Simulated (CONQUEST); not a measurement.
YSi2 under changes of volume

One of the cells (17.715 Å³/atom); the others are scaled copies at fixed shape and fractional positions:

```
CELL_PARAMETERS angstrom
3.85000 0.00000 0.00000
0.00000 4.14000 0.00000
0.00000 0.00000 6.66840
ATOMIC_POSITIONS crystal
Y 0.00000 0.00000 0.00000
Y 0.50000 0.00000 0.50000
Si 0.00000 0.50000 0.33333
Si 0.50000 0.50000 0.83333
Si 0.00000 0.50000 0.66667
Si 0.50000 0.50000 0.16667
```

- Program: CONQUEST 1.3
- Functional: PBE
- Potentials or basis: PseudoDojo NC PBE, DZP, grid of 36 × 40 × 64 points
- k mesh: 7 × 7 × 4
- Occupations: fermi-dirac, width 0.05 eV
- Spin: no spin polarisation

```tsv
volume (Å³/atom)	energy over the lowest point (meV/atom)	pressure (GPa)	largest force (eV/Å)
16.652	156.25	21.0	0.049
17.006	114.03	17.3	0.053
17.360	79.21	14.3	0.066
17.715	51.01	11.4	0.083
18.069	?	?	?
18.423	12.35	6.5	0.098
18.777	0.00	4.6	0.106
```

What does the run at 18.069 Å³/atom give?

Energy over the lowest point 29.06 meV/atom; pressure 8.7 GPa; largest force 0.080 eV/Å.

Worked out: A Birch-Murnaghan fit of order 3 (a polynomial in V^(-2/3)) to the other rows has no minimum within the range. It gives 29.06 meV/atom at 18.069 Å³/atom, against the run's 29.06, and -dE/dV = 8.8 GPa, against 8.7.

Energies are extrapolated to zero smearing.

Caveats: the basis of atomic orbitals isn't converged, which shifts pressures, moduli and gaps.

Run times: 7 timed runs behind this (PBE equation of state) took 94 s to 1.8 min of wall time each (median 1.7 min), on one thread of Intel Xeon Platinum 8559C (Emerald Rapids). Launch command: `OMP_NUM_THREADS=1 Conquest`. The hosts were shared, so the times are rough.
